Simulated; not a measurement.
# Ga3Sb: altered inputs and their outcomes, part 2 of 3

The task, for Ga3Sb: alter the input in ways that users do by mistake, and trace each outcome to its cause.

DFT PBE, scalar-relativistic, plane waves, PAW.

The input of step 2, to which the differences refer:

```yaml
crystal:
  lattice:
    - [-2.158799, 2.158799, 4.760484]
    - [2.158799, -2.158799, 4.760484]
    - [2.158799, 2.158799, -4.760484]
  atoms:
    - { symbol: Ga, position: [0.75, 0.25, 0.5] }
    - { symbol: Ga, position: [0.25, 0.75, 0.5] }
    - { symbol: Ga, position: [0.5, 0.5, 0.0] }
    - { symbol: Sb, position: [0.0, 0.0, 0.0] }
basis:
  ecutwfc: 420
kpoints:
  mp_grid: { grid: [14, 14, 14] }
hamiltonian:
  xc: pbe
scf:
  occupations: { method: gaussian, width: 0.1 }
output:
  forces: true
  stress: true
  eigenvalues: true
  populations: true
  write_density: true
  write_potential: true
  elf: true
  volumetric_format: npy
```

### 4 The cure for trial 1

Contents of input.yaml:

```yaml
crystal:
  lattice:
    - [-2.158799, 2.158799, 4.760484]
    - [2.158799, -2.158799, 4.760484]
    - [2.158799, 2.158799, -4.760484]
  atoms:
    - { symbol: Ga, position: [0.7866572911, 0.2857323121, 0.5584297338] }
    - { symbol: Ga, position: [0.2879725296, 0.7813830889, 0.5305875629] }
    - { symbol: Ga, position: [0.5295527012, 0.5021944837, 0.0187546833] }
    - { symbol: Sb, position: [-0.0173855559, -0.0430452795, -0.0080461432] }
basis:
  ecutwfc: 420
kpoints:
  mp_grid: { grid: [6, 6, 6] }
hamiltonian:
  xc: pbe
scf:
  occupations: { method: gaussian, width: 0.1 }
output:
  forces: true
  stress: true
  eigenvalues: true
relax:
  adjacent_minimum: "off"
  f_tol: 0.005
  max_steps: 100
  cell: { stress_tol: 0.05 }
```

Started as:

```console
$ dft run input.yaml --threads 1 --pin off --max-ram 2560MiB --backend cpu --events-out ev --progress --plain --runs-dir out
```

The log of the run:

```text
Warning: RAYON_NUM_THREADS=1 ignored (pool sized by the plan → 1); use --threads N
Engine: dft, aarch64-unknown-linux-gnu
Pseudopotentials: kind: paw
Pseudopotential: Ga, paw, valence charge 13, recommended cutoff 420 eV (normal), Ga.paw
Pseudopotential: Sb, paw, valence charge 15, recommended cutoff 420 eV (normal), Sb.paw
Functional definition: PBE
  parameter kappa = 0.804
  parameter beta = 0.06672455060314922
  exchange = pbe_x(kappa = kappa, mu = beta*pi^2/3)
  correlation = pbe_c(beta = beta)
Crystal: 4 atoms, lattice volume = 88.743 Å³
Basis set: ecut = 420 eV, 1743 PW (Γ), exchange–correlation on 80×80×80 points (8 copies of the dense FFT grid, shifted against one another)
Bands: 33, of which v1, the nominal top of the filled ones, is band 27 counted from 1 (26 counted from 0)
Symmetry: 1 space group operations
Space group: P1 (ITA 1), of the structure as read, at distance tolerance 4.5e-5 Å
k-points: 112 of 216 (time reversal used)
Non-local potential: Ga, projectors of the file, l = 0: 2, l = 1: 2, l = 2: 3, l = 3: 1
Non-local potential: Sb, projectors of the file, l = 0: 2, l = 1: 2, l = 2: 2, l = 3: 2
PAW form: soft (Blöchl's): semilocal exchange-correlation on the pseudo side does not see the compensation charge
PAW one-centre angular grid: Ga, 590 points (default); XC on 64 Gauss nodes
PAW one-centre angular grid: Sb, 590 points (default); XC on 64 Gauss nodes
Initial density: superposition of atomic densities (neutral atoms: chi_scale 0, normalization atom), corrected by the library's trained network
Initial wavefunctions: pseudopotential atomic-orbital guess
Functional: x = pbe(κ = 0.804, μ = 0.2195149727645171), c = pbe(β = 0.06672455060314922)
SCF iter   1: F=—  HF=-17833.110666 eV  |F-HF|=—  |Δ(HF+E_count)|=         —  Δρ=1.31e-3  dr2=1.73e-3  ethr=1.77e-3  ⟨swp⟩=6.8  Hψ=15231  notcnv=0  defer=2
preconditioner: auto → Kerker (q_TF=auto, 2.512 Å⁻¹)  [metal: Δε(μ)=0.056 eV  Ē_g=14.559 eV  σ=0.100 eV  W_gap=0.30  n_scr=30 (ndim 8)  ℏωp=26.1 eV  f_vac=0.000  D(μ)=1.46/eV (n_scr^D=10)]
SCF iter   2: F=—  HF=-17833.108535 eV  |F-HF|=—  |Δ(HF+E_count)|=   2.13e-3  Δρ=8.73e-4  dr2=8.35e-4  ethr=3.21e-6  ⟨swp⟩=2.0  Hψ=7536  notcnv=0  defer=3
SCF iter   3: F=—  HF=-17833.108566 eV  |F-HF|=—  |Δ(HF+E_count)|=   3.09e-5  Δρ=4.01e-4  dr2=1.50e-4  ethr=1.55e-6  ⟨swp⟩=2.0  Hψ=6579  notcnv=0  defer=3
SCF iter   4: F=—  HF=-17833.108495 eV  |F-HF|=—  |Δ(HF+E_count)|=   7.07e-5  Δρ=1.90e-4  dr2=2.85e-5  ethr=2.77e-7  ⟨swp⟩=2.0  Hψ=6019  notcnv=0  defer=3
SCF iter   5: F=—  HF=-17833.108489 eV  |F-HF|=—  |Δ(HF+E_count)|=   5.50e-6  Δρ=1.13e-4  dr2=1.15e-5  ethr=5.28e-8  ⟨swp⟩=2.0  Hψ=6052  notcnv=0  defer=3
SCF iter   6: F=—  HF=-17833.108487 eV  |F-HF|=—  |Δ(HF+E_count)|=   2.45e-6  Δρ=2.21e-5  dr2=6.11e-7  ethr=2.13e-8  ⟨swp⟩=2.0  Hψ=6579  notcnv=0  defer=3
SCF iter   7: F=-17833.108487 eV  HF=-17833.108487 eV  |F-HF|=2.48e-8  |Δ(HF+E_count)|=   1.21e-7  Δρ=7.34e-6  dr2=4.99e-8  ethr=1.85e-10  ⟨swp⟩=6.5  Hψ=16809  notcnv=0
SCF 1 converged in 7 iterations: F = -17833.108487 eV  dr2 = 4.99e-8
relax step   1: F+E_penalty+E_count = -17833.10848675 eV  Δ(F+E_penalty+E_count) = +0.000e0 eV  max|allowed force component| = 8.135e-1 eV/Å  Δτ_max = 0.0000 Å  P = +1.375 GPa  Ω = 88.743 Å³  (7 SCF iters, dr2 threshold 1.00e-7 eV, accepted)
Crystal: 4 atoms, lattice volume = 88.772 Å³
Basis set: ecut = 420 eV, 1735 PW (Γ), exchange–correlation on 80×80×80 points (8 copies of the dense FFT grid, shifted against one another)
Initial density: handed on by an earlier stage of this run
Initial wavefunctions: those handed on with the density
iter 1 solved again at ethr=2.90e-5 eV; its pass at ethr=3.10e-3 eV (dr2=1.57e-2 eV) is discarded
SCF iter   1: F=—  HF=-17833.274652 eV  |F-HF|=—  |Δ(HF+E_count)|=         —  Δρ=5.38e-3  dr2=1.57e-2  ethr=2.90e-5  ⟨swp⟩=2.4  Hψ=21866  notcnv=0
preconditioner: auto → Kerker (q_TF=auto, 2.511 Å⁻¹)  [metal: Δε(μ)=0.040 eV  Ē_g=14.521 eV  σ=0.100 eV  W_gap=0.22  n_scr=30 (ndim 8)  ℏωp=26.1 eV  f_vac=0.000  D(μ)=1.15/eV (n_scr^D=2)]
SCF iter   2: F=—  HF=-17833.273109 eV  |F-HF|=—  |Δ(HF+E_count)|=   1.54e-3  Δρ=3.12e-3  dr2=6.55e-3  ethr=2.90e-5  ⟨swp⟩=1.0  Hψ=3696  notcnv=0
SCF iter   3: F=—  HF=-17833.272824 eV  |F-HF|=—  |Δ(HF+E_count)|=   2.86e-4  Δρ=5.95e-4  dr2=3.79e-4  ethr=1.21e-5  ⟨swp⟩=2.0  Hψ=6718  notcnv=0
SCF iter   4: F=—  HF=-17833.272723 eV  |F-HF|=—  |Δ(HF+E_count)|=   1.01e-4  Δρ=3.72e-4  dr2=1.41e-4  ethr=7.02e-7  ⟨swp⟩=2.2  Hψ=6058  notcnv=0
SCF iter   5: F=—  HF=-17833.272677 eV  |F-HF|=—  |Δ(HF+E_count)|=   4.59e-5  Δρ=1.33e-4  dr2=3.17e-5  ethr=2.62e-7  ⟨swp⟩=2.0  Hψ=5616  notcnv=0
SCF iter   6: F=—  HF=-17833.272669 eV  |F-HF|=—  |Δ(HF+E_count)|=   7.81e-6  Δρ=3.51e-5  dr2=2.47e-6  ethr=5.87e-8  ⟨swp⟩=2.4  Hψ=6184  notcnv=0
SCF iter   7: F=-17833.272668 eV  HF=-17833.272668 eV  |F-HF|=1.67e-7  |Δ(HF+E_count)|=   6.95e-7  Δρ=1.12e-5  dr2=1.81e-7  ethr=7.41e-10  ⟨swp⟩=4.2  Hψ=17498  notcnv=0
SCF 2 converged in 7 iterations: F = -17833.272668 eV  dr2 = 1.81e-7
relax step   2: F+E_penalty+E_count = -17833.27266820 eV  Δ(F+E_penalty+E_count) = -1.642e-1 eV  max|allowed force component| = 1.418e-1 eV/Å  Δτ_max = 0.1696 Å  P = -0.080 GPa  Ω = 88.772 Å³  energy of the carried Pulay correction = -7.173e-6 eV  (7 SCF iters, dr2 threshold 4.00e-7 eV, accepted)
Crystal: 4 atoms, lattice volume = 87.917 Å³
Basis set: ecut = 420 eV, 1733 PW (Γ), exchange–correlation on 80×80×80 points (8 copies of the dense FFT grid, shifted against one another)
iter 1 solved again at ethr=3.53e-6 eV; its pass at ethr=3.10e-3 eV (dr2=1.90e-3 eV) is discarded
SCF iter   1: F=—  HF=-17833.292990 eV  |F-HF|=—  |Δ(HF+E_count)|=         —  Δρ=1.92e-3  dr2=1.91e-3  ethr=3.53e-6  ⟨swp⟩=2.0  Hψ=22844  notcnv=0
preconditioner: auto → Kerker (q_TF=auto, 2.515 Å⁻¹)  [metal: Δε(μ)=0.013 eV  Ē_g=14.527 eV  σ=0.100 eV  W_gap=0.08  n_scr=26 (ndim 8)  ℏωp=26.3 eV  f_vac=0.000  D(μ)=1.64/eV (n_scr^D=10)]
SCF iter   2: F=—  HF=-17833.292815 eV  |F-HF|=—  |Δ(HF+E_count)|=   1.75e-4  Δρ=1.15e-3  dr2=7.74e-4  ethr=3.53e-6  ⟨swp⟩=1.0  Hψ=3696  notcnv=0
SCF iter   3: F=—  HF=-17833.292807 eV  |F-HF|=—  |Δ(HF+E_count)|=   8.08e-6  Δρ=2.22e-4  dr2=4.60e-5  ethr=1.43e-6  ⟨swp⟩=2.0  Hψ=6724  notcnv=0
SCF iter   4: F=—  HF=-17833.292807 eV  |F-HF|=—  |Δ(HF+E_count)|=   4.76e-8  Δρ=1.03e-4  dr2=1.01e-5  ethr=8.51e-8  ⟨swp⟩=2.0  Hψ=6705  notcnv=0
SCF iter   5: F=—  HF=-17833.292802 eV  |F-HF|=—  |Δ(HF+E_count)|=   5.27e-6  Δρ=4.55e-5  dr2=1.44e-6  ethr=1.88e-8  ⟨swp⟩=2.0  Hψ=6165  notcnv=0
SCF iter   6: F=-17833.292801 eV  HF=-17833.292801 eV  |F-HF|=2.71e-7  |Δ(HF+E_count)|=   4.57e-7  Δρ=1.38e-5  dr2=3.37e-7  ethr=7.41e-10  ⟨swp⟩=7.6  Hψ=19554  notcnv=0
SCF 3 converged in 6 iterations: F = -17833.292801 eV  dr2 = 3.37e-7
relax step   3: F+E_penalty+E_count = -17833.29280118 eV  Δ(F+E_penalty+E_count) = -2.013e-2 eV  max|allowed force component| = 6.911e-2 eV/Å  Δτ_max = 0.0622 Å  P = +0.312 GPa  Ω = 87.917 Å³  energy of the carried Pulay correction = +2.063e-4 eV  (6 SCF iters, dr2 threshold 4.00e-7 eV, accepted)
[... from here on, the SCF cycles and remarks between the steps are left out ...]
relax step   4: F+E_penalty+E_count = -17833.31458890 eV  Δ(F+E_penalty+E_count) = -2.179e-2 eV  max|allowed force component| = 1.731e-1 eV/Å  Δτ_max = 0.0945 Å  P = +0.369 GPa  Ω = 87.846 Å³  energy of the carried Pulay correction = +2.241e-4 eV  (7 SCF iters, dr2 threshold 4.00e-7 eV, accepted)
relax step   5: F+E_penalty+E_count = -17833.32339912 eV  Δ(F+E_penalty+E_count) = -8.810e-3 eV  max|allowed force component| = 6.174e-2 eV/Å  Δτ_max = 0.0265 Å  P = -0.114 GPa  Ω = 88.638 Å³  energy of the carried Pulay correction = +2.614e-5 eV  (6 SCF iters, dr2 threshold 4.00e-7 eV, accepted)
relax step   6: F+E_penalty+E_count = -17833.32615207 eV  Δ(F+E_penalty+E_count) = -2.753e-3 eV  max|allowed force component| = 1.104e-2 eV/Å  Δτ_max = 0.0227 Å  P = +0.058 GPa  Ω = 88.287 Å³  energy of the carried Pulay correction = +1.136e-4 eV  (5 SCF iters, dr2 threshold 4.00e-7 eV, accepted)
relax step   7: F+E_penalty+E_count = -17833.32716165 eV  Δ(F+E_penalty+E_count) = -1.010e-3 eV  max|allowed force component| = 4.510e-2 eV/Å  Δτ_max = 0.0183 Å  P = +0.061 GPa  Ω = 88.218 Å³  energy of the carried Pulay correction = +1.309e-4 eV  (5 SCF iters, dr2 threshold 1.97e-7 eV, accepted)
relax step   8: F+E_penalty+E_count = -17833.32794087 eV  Δ(F+E_penalty+E_count) = -7.792e-4 eV  max|allowed force component| = 2.305e-2 eV/Å  Δτ_max = 0.0105 Å  P = -0.052 GPa  Ω = 88.371 Å³  energy of the carried Pulay correction = +9.275e-5 eV  (5 SCF iters, dr2 threshold 1.60e-7 eV, accepted)
relax step   9: F+E_penalty+E_count = -17833.32826366 eV  Δ(F+E_penalty+E_count) = -3.228e-4 eV  max|allowed force component| = 3.157e-3 eV/Å  Δτ_max = 0.0078 Å  P = -0.009 GPa  Ω = 88.265 Å³  energy of the carried Pulay correction = +1.192e-4 eV  (5 SCF iters, dr2 threshold 5.19e-8 eV, accepted)
relax step  10: F+E_penalty+E_count = -17833.32832345 eV  Δ(F+E_penalty+E_count) = -5.979e-5 eV  max|allowed force component| = 1.180e-3 eV/Å  Δτ_max = 0.0037 Å  P = -0.003 GPa  Ω = 88.240 Å³  energy of the carried Pulay correction = +1.254e-4 eV  (5 SCF iters, dr2 threshold 1.04e-8 eV, accepted)
Initial wavefunctions: pseudopotential atomic-orbital guess (no wavefunctions were taken with the density)
iter 1 solved again at ethr=1.15e-7 eV; its pass at ethr=3.10e-3 eV (dr2=6.20e-5 eV) is discarded
SCF iter   1: F=—  HF=-17833.325356 eV  |F-HF|=—  |Δ(HF+E_count)|=         —  Δρ=7.38e-4  dr2=1.10e-5  ethr=1.15e-7  ⟨swp⟩=3.4  Hψ=25143  notcnv=0
preconditioner: auto → Kerker (q_TF=auto, 2.514 Å⁻¹)  [metal: Δε(μ)=0.025 eV  Ē_g=17.753 eV  σ=0.100 eV  W_gap=0.14  n_scr=22 (ndim 8)  ℏωp=29.0 eV  f_vac=0.000  D(μ)=1.13/eV (n_scr^D=2)]
SCF iter   2: F=—  HF=-17833.327392 eV  |F-HF|=—  |Δ(HF+E_count)|=   2.04e-3  Δρ=3.75e-4  dr2=3.07e-6  ethr=2.03e-8  ⟨swp⟩=2.2  Hψ=4504  notcnv=0
SCF iter   3: F=—  HF=-17833.328094 eV  |F-HF|=—  |Δ(HF+E_count)|=   7.02e-4  Δρ=2.52e-5  dr2=4.83e-8  ethr=5.68e-9  ⟨swp⟩=2.1  Hψ=5957  notcnv=0
SCF iter   4: F=—  HF=-17833.328097 eV  |F-HF|=—  |Δ(HF+E_count)|=   2.46e-6  Δρ=3.00e-6  dr2=7.41e-9  ethr=8.95e-11  ⟨swp⟩=2.0  Hψ=6165  notcnv=0
SCF iter   5: F=—  HF=-17833.328097 eV  |F-HF|=—  |Δ(HF+E_count)|=   3.36e-9  Δρ=1.04e-6  dr2=1.15e-9  ethr=1.37e-11  ⟨swp⟩=2.1  Hψ=6070  notcnv=0
SCF iter   6: F=—  HF=-17833.328097 eV  |F-HF|=—  |Δ(HF+E_count)|=  1.46e-11  Δρ=6.21e-7  dr2=3.21e-10  ethr=2.13e-12  ⟨swp⟩=2.0  Hψ=5392  notcnv=0
SCF iter   7: F=—  HF=-17833.328097 eV  |F-HF|=—  |Δ(HF+E_count)|=  2.84e-10  Δρ=1.88e-7  dr2=5.60e-11  ethr=1.00e-12  ⟨swp⟩=1.0  Hψ=3696  notcnv=0
SCF iter   8: F=-17833.328097 eV  HF=-17833.328097 eV  |F-HF|=7.28e-12  |Δ(HF+E_count)|=    0.00e0  Δρ=9.52e-8  dr2=1.36e-11  ethr=1.00e-12  ⟨swp⟩=4.1  Hψ=11240  notcnv=0
SCF 11 converged in 8 iterations: F = -17833.328097 eV  dr2 = 1.36e-11
relax step  11: F+E_penalty+E_count = -17833.32809675 eV  Δ(F+E_penalty+E_count) = +2.267e-4 eV  max|allowed force component| = 1.169e-3 eV/Å  Δτ_max = 0.0000 Å  P = -0.006 GPa  Ω = 88.240 Å³  stress off target by 3.00e-2 GPa  SCF on the basis re-selected at this cell (its energy is not comparable with the rows above)  (8 SCF iters)
basis re-selected at this cell: Δ(F+E_penalty+E_count) = +2.267e-4 eV, ΔP = -0.003 GPa vs the last step (what re-selecting the basis moved, of the pressure what is left beyond the Pulay correction that the steps carried, after the strain that the cell walked since its last selection, with what the two solves' SCF thresholds leave and, on support functions, any second-order correction that the steps lacked; it is no measure of the basis error at this ecutwfc). This SCF's stress stands 3.00e-2 GPa from its target on what of the cell is left free (relax.cell.stress_tol is 5.00e-2 GPa) and its largest allowed force component is 1.17e-3 eV/Å (relax.f_tol is 5.00e-3 eV/Å): within both
SCF converged after 8 iterations
Free energy (F): -17833.328097 eV
Harris-Foulkes:  -17833.328097 eV  (|F-HF|=7.28e-12)
Internal energy: -17833.322430 eV  (E = F + TS)
E sigma→0 (E₀):  -17833.325263 eV
Entropy (-TS):   -0.005667 eV (-1.417 meV/atom)
Fermi energy:    9.548269 eV
--- Per-component energies (eV) ---
  E_band       = -280.059451
  E_kinetic    = 548.687932
  E_local      = -6954.601294  (includes V_loc(G=0)·N_el)
  E_nonlocal   = 1626.325291
  E_hartree    = 3237.416966
  E_xc         = -346.545986
  E_vxc        = -270.210175  (∫ρ·V_xc dr)
  E_paw        = -10528.261342  (= ΣΔE_a)
  E_vpaw       = -1705.094865  (= ΣTr[D̂ρ^β])
  E_aug_tail   = -0.000350  (compensation charges beyond the density's cutoff)
  E_ewald      = -5416.343646
  E_smearing   = -0.005667  (= −TS)
  E_closure    = -0.000000  (closes the sum)
  Σ components = -17833.328097   (vs F -17833.328097, Δ=0.00e0)
--- Forces (eV/Å), atoms counted from 1 ---
  atom   1  Ga    -0.00050892    -0.00013015     0.00116874
  atom   2  Ga     0.00058864     0.00061219    -0.00115158
  atom   3  Ga    -0.00018357    -0.00038559    -0.00005576
  atom   4  Sb     0.00010384    -0.00009644     0.00003859
  max |Σ_I F_I| component: 1.01e-8 eV/Å
--- Stress (GPa, compression-positive) ---
        0.004432       0.003624      -0.022119
        0.003624      -0.014735       0.008180
       -0.022119       0.008180      -0.008276
  P = ⅓ Tr σ = -0.0062 GPa (-0.062 kbar)
--- Band table (eV; the first three rows and the last of 112) ---
  k-point 0: bands = ["-19.5060", "-19.5042", "-19.4939", "-19.4862", "-19.4851", "-5.2747", "-5.2406", "-5.2226", "-5.2136", "-5.1970", "-5.1921", "-5.1882", "-5.1838", "-5.1579", "-5.1196", "-5.1061", "-5.0898", "-5.0866", "-5.0711", "-5.0414", "-1.9304", "4.6727", "6.3558", "6.9044", "7.2258", "7.6208", "7.9895", "9.0360", "9.4279", "10.1707", "10.4421", "12.9557", "13.2036"]
  k-point 1: bands = ["-19.5055", "-19.5043", "-19.4942", "-19.4865", "-19.4839", "-5.2582", "-5.2253", "-5.2224", "-5.2062", "-5.2015", "-5.2004", "-5.1838", "-5.1527", "-5.1506", "-5.1191", "-5.1190", "-5.1019", "-5.1013", "-5.0886", "-5.0572", "-1.5480", "3.9126", "5.9449", "6.5514", "6.5792", "6.6976", "7.7966", "9.3464", "10.6369", "11.2711", "12.2640", "12.6275", "13.6086"]
  k-point 2: bands = ["-19.5047", "-19.5046", "-19.4946", "-19.4874", "-19.4816", "-5.2580", "-5.2200", "-5.2180", "-5.2009", "-5.1970", "-5.1783", "-5.1744", "-5.1702", "-5.1372", "-5.1319", "-5.1156", "-5.1153", "-5.1109", "-5.1037", "-5.0642", "-0.4770", "2.9761", "4.8376", "5.3916", "5.5379", "5.8788", "8.4625", "8.5115", "12.8812", "13.5998", "13.8679", "14.4725", "14.7606"]
  k-point 111: bands = ["-19.5059", "-19.5040", "-19.4938", "-19.4861", "-19.4852", "-5.2726", "-5.2704", "-5.2639", "-5.2592", "-5.2212", "-5.1891", "-5.1731", "-5.1301", "-5.1284", "-5.1157", "-5.0976", "-5.0724", "-5.0719", "-5.0617", "-5.0414", "-0.7797", "1.0724", "5.2426", "6.1544", "6.5268", "6.6423", "11.9690", "12.7897", "13.0919", "13.6139", "14.7657", "14.8090", "14.8730"]
--- Relaxed structure (10 steps of the walk, 10 accepted, 1 SCFs on fresh bases) ---
  F+E_penalty+E_count = -17833.32809675 eV   max|allowed force component| = 1.169e-3 eV/Å   (the final SCF, on the basis selected at the relaxed cell)
  cell:  # Å, volume = 88.2399 Å³
    - [-2.273272774169435, 2.1854341540377216, 4.420056536149169]
    - [2.2761478663605073, -2.1998757950401635, 4.427909381847511]
    - [2.2727392645892137, 2.199342285459942, -4.426605576153175]
  atoms:
    - { symbol: Ga, position: [0.7733637890830759, 0.2574534525233704, 0.525979620683146] }
    - { symbol: Ga, position: [0.2699439984791294, 0.7556532587203262, 0.5237685724842137] }
    - { symbol: Ga, position: [0.5217610306064129, 0.5065949681932322, 0.025014670888943658] }
    - { symbol: Sb, position: [0.021728147831381748, 0.006562925763071544, 0.02496297274369678] }
```

It took 5.6 min on 1 thread of Arm Neoverse V2, shared host; peak memory 0.53 GiB.

Relaxation path:

| step | energy from step 1 (eV/cell) | largest force component (eV/Å) | pressure (GPa) | volume (Å³) |
| --- | --- | --- | --- | --- |
| 1 | 0.0000 | 0.8135 | 1.38 | 88.74 |
| 2 | -0.1642 | 0.1418 | -0.08 | 88.77 |
| 3 | -0.1843 | 0.0691 | 0.31 | 87.92 |
| 4 | -0.2061 | 0.1731 | 0.37 | 87.85 |
| 5 | -0.2149 | 0.0617 | -0.11 | 88.64 |
| 6 | -0.2177 | 0.0110 | 0.06 | 88.29 |
| 7 | -0.2187 | 0.0451 | 0.06 | 88.22 |
| 8 | -0.2195 | 0.0231 | -0.05 | 88.37 |
| 9 | -0.2198 | 0.0032 | -0.01 | 88.26 |
| 10 | -0.2198 | 0.0012 | 0.00 | 88.24 |
| 11 | -0.2196 | 0.0012 | -0.01 | 88.24 |

Step 1 is the start. Step 11 repeats the geometry before it on a plane-wave basis chosen anew for that cell, so its energy need not be comparable with the rows above.

|  | before | after | change |
| --- | --- | --- | --- |
| a (Å) | 5.655 | 5.430 | -4.0 % |
| b (Å) | 5.655 | 5.443 | -3.8 % |
| c (Å) | 5.655 | 5.440 | -3.8 % |
| α (°) | 135.12 | 130.59 | -3.4 % |
| β (°) | 135.12 | 132.42 | -2.0 % |
| γ (°) | 65.35 | 71.07 | +8.8 % |
| volume (Å³/atom) | 22.19 | 22.06 | -0.6 % |
| shortest distance (Å) | 2.849 | 3.102 | +8.8 % |
| space group (0.01 Å) | P1 | C2/m | changed |

Read-out: -4458.3313 eV/atom at zero smearing, volume 22.06 Å³/atom and no gap on the mesh.

### 5 Trial 2: the input is changed

input.yaml: that of step 2 with these lines changed.

```diff
@@ -18,2 +18,3 @@
   occupations: { method: gaussian, width: 0.1 }
+  n_extra_bands: 0
 output:
@@ -22,6 +23 @@
   eigenvalues: true
-  populations: true
-  write_density: true
-  write_potential: true
-  elf: true
-  volumetric_format: npy
```

Started as:

```console
$ dft run input.yaml --threads 1 --pin off --max-ram 2560MiB --backend cpu --events-out ev --progress --plain --runs-dir out
```

The log of the run:

```text
Error: inconsistent input (scf.n_extra_bands, scf.occupations.method): n_bands = 27 leaves no empty band above the 27 bands per channel that the deck's 54 electrons occupy, and the occupations search for the Fermi level (a smearing at a finite width, or tetrahedra): a level found among occupied bands alone can fill a metal as an insulator; raise scf.n_extra_bands until at least 28 bands are solved (omitted, it auto-derives to 33) (see scf.n_extra_bands in the input reference)
```

Wall time 0.07 s (1 thread of Arm Neoverse V2, shared host); peak memory 0.072 GiB.

Cause: The program refused the input before any cycle. The fault is no empty bands beside a smearing. A smearing spreads electrons over states above the Fermi level, and these must be among the bands solved. Remedy: more bands, as the default count gives.

(Continued in part 3 of 3.)
